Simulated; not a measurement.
**Ge₂H₄ (singlet): inputs that go wrong at distance Ge1–Ge2 = 2.059 Å**

2 inputs are run for Ge₂H₄ (singlet) as typed; the log has to tell whether the result can be used and what must change.

Program: an electronic-structure code, Gaussian basis. Level of theory: the settings change from run to run. These are calculated values, not measurements.

**1. The system**

The geometry derives from a PBE0/def2-TZVP stationary point (not a proven minimum). One bond is set to the value named and the two fragments are kept rigid. No spin-orbit coupling is included. The filled d shell of Ge counts as core when cores are frozen.

6 atoms, charge 0, spin multiplicity 1.

Atoms are counted from 1 here; the program's logs count them from 0.

Bond lengths: Ge1–Ge2 2.059 Å, Ge1–H3 1.539 Å, Ge1–H4 1.539 Å, Ge2–H5 1.539 Å, Ge2–H6 1.539 Å. Angles: Ge2–Ge1–H3 116.8°, Ge2–Ge1–H4 116.8°, H3–Ge1–H4 109.5°, Ge1–Ge2–H5 116.8°, Ge1–Ge2–H6 116.8°, H5–Ge2–H6 109.5°.

**2. Try 1**

Input file in.yaml:

```yaml
crystal:
  periodic: [false, false, false]
  atoms:
    - {symbol: Ge, position_ang: [-0.044086, 0.000000, 1.028556]}
    - {symbol: Ge, position_ang: [0.044086, 0.000000, -1.028556]}
    - {symbol: H, position_ang: [0.480033, -1.257455, 1.745329]}
    - {symbol: H, position_ang: [0.480033, 1.257455, 1.745329]}
    - {symbol: H, position_ang: [-0.480033, -1.257455, -1.745329]}
    - {symbol: H, position_ang: [-0.480033, 1.257455, -1.745329]}
basis:
  gaussian: {orbitals: cc-pVDZ}
correlation: {method: fic_mrcisd_q, electrons: outside_noble_gas, active_space: {window: {electrons: 2, orbitals: 2}, states: [{multiplicity: 1, weights: [1, 1]}], root: 5}}
accuracy: high
```

Started as:

```bash
dft run in.yaml --threads 1 --pin off --events-out ev --progress --plain --max-ram 2393MiB
```

The log of the run:

```text
Error: the active space averages no state 5, counted from zero
```

Wall time 0.03 s (1 thread of Arm Neoverse V1, shared host).

**Diagnosis.** The run was refused. The root asked for lies beyond the states averaged. Fix: average more states or name a lower root.

**3. Try 2**

Input file in.yaml:

```yaml
crystal:
  periodic: [false, false, false]
  atoms:
    - {symbol: Ge, position_ang: [-0.044086, 0.000000, 1.028556]}
    - {symbol: Ge, position_ang: [0.044086, 0.000000, -1.028556]}
    - {symbol: H, position_ang: [0.480033, -1.257455, 1.745329]}
    - {symbol: H, position_ang: [0.480033, 1.257455, 1.745329]}
    - {symbol: H, position_ang: [-0.480033, -1.257455, -1.745329]}
    - {symbol: H, position_ang: [-0.480033, 1.257455, -1.745329]}
basis:
  gaussian: {orbitals: STO-3G}
correlation: {active_space: {window: {electrons: 6, orbitals: 2}}}
```

Same command.

The log of the run:

```text
Functional definition: HF
  name "HF"
  cite "Fock, Z. Phys. 61, 126 (1930) doi:10.1007/BF01340294"
  parent pbe
  exchange = exact_x
  correlation = 0
415 factors; integrals over basis functions are off by at most 3.6e-5 eV
mean field evaluation 1: about -111723.5360 eV, gradient 8.1e0 eV
mean field evaluation 2: about -111723.5413 eV, gradient 8.1e0 eV
mean field evaluation 4: about -111723.9458 eV, gradient 2.4e-1 eV
mean field evaluation 8: about -111723.9461 eV, gradient 4.6e-7 eV
mean field -111723.94605711 eV, -4105.7792883883 hartree, gradient 1.5e-6 eV, S^2 0.000000; 0 other end points of the search recorded, 0 dependent functions left out
reference -111723.94605711 eV, -4105.7792883883 hartree; 34, 34 occupied and 6, 6 virtual orbitals, 415 factors
Error: 6 electrons in 2 orbitals form no window around the highest filled level of the reference
```

It took 0.27 s on 1 thread of Arm Neoverse V1, shared host.

**Diagnosis.** The run stopped with an error. The active window can't be built from these electrons and orbitals. Fix: choose counts that fit the spin, the electrons and the basis.

**4. How the runs ended**

```
try                  level                ended                                                               cause    time
  1  MRCISD+Q(2,2)/cc-pVDZ              refused                  the root asked for lies beyond the states averaged  0.03 s
  2     CASSCF(6,2)/STO-3G  stopped by an error  the active window can't be built from these electrons and orbitals  0.27 s
```

1 refused, 1 stopped by an error.
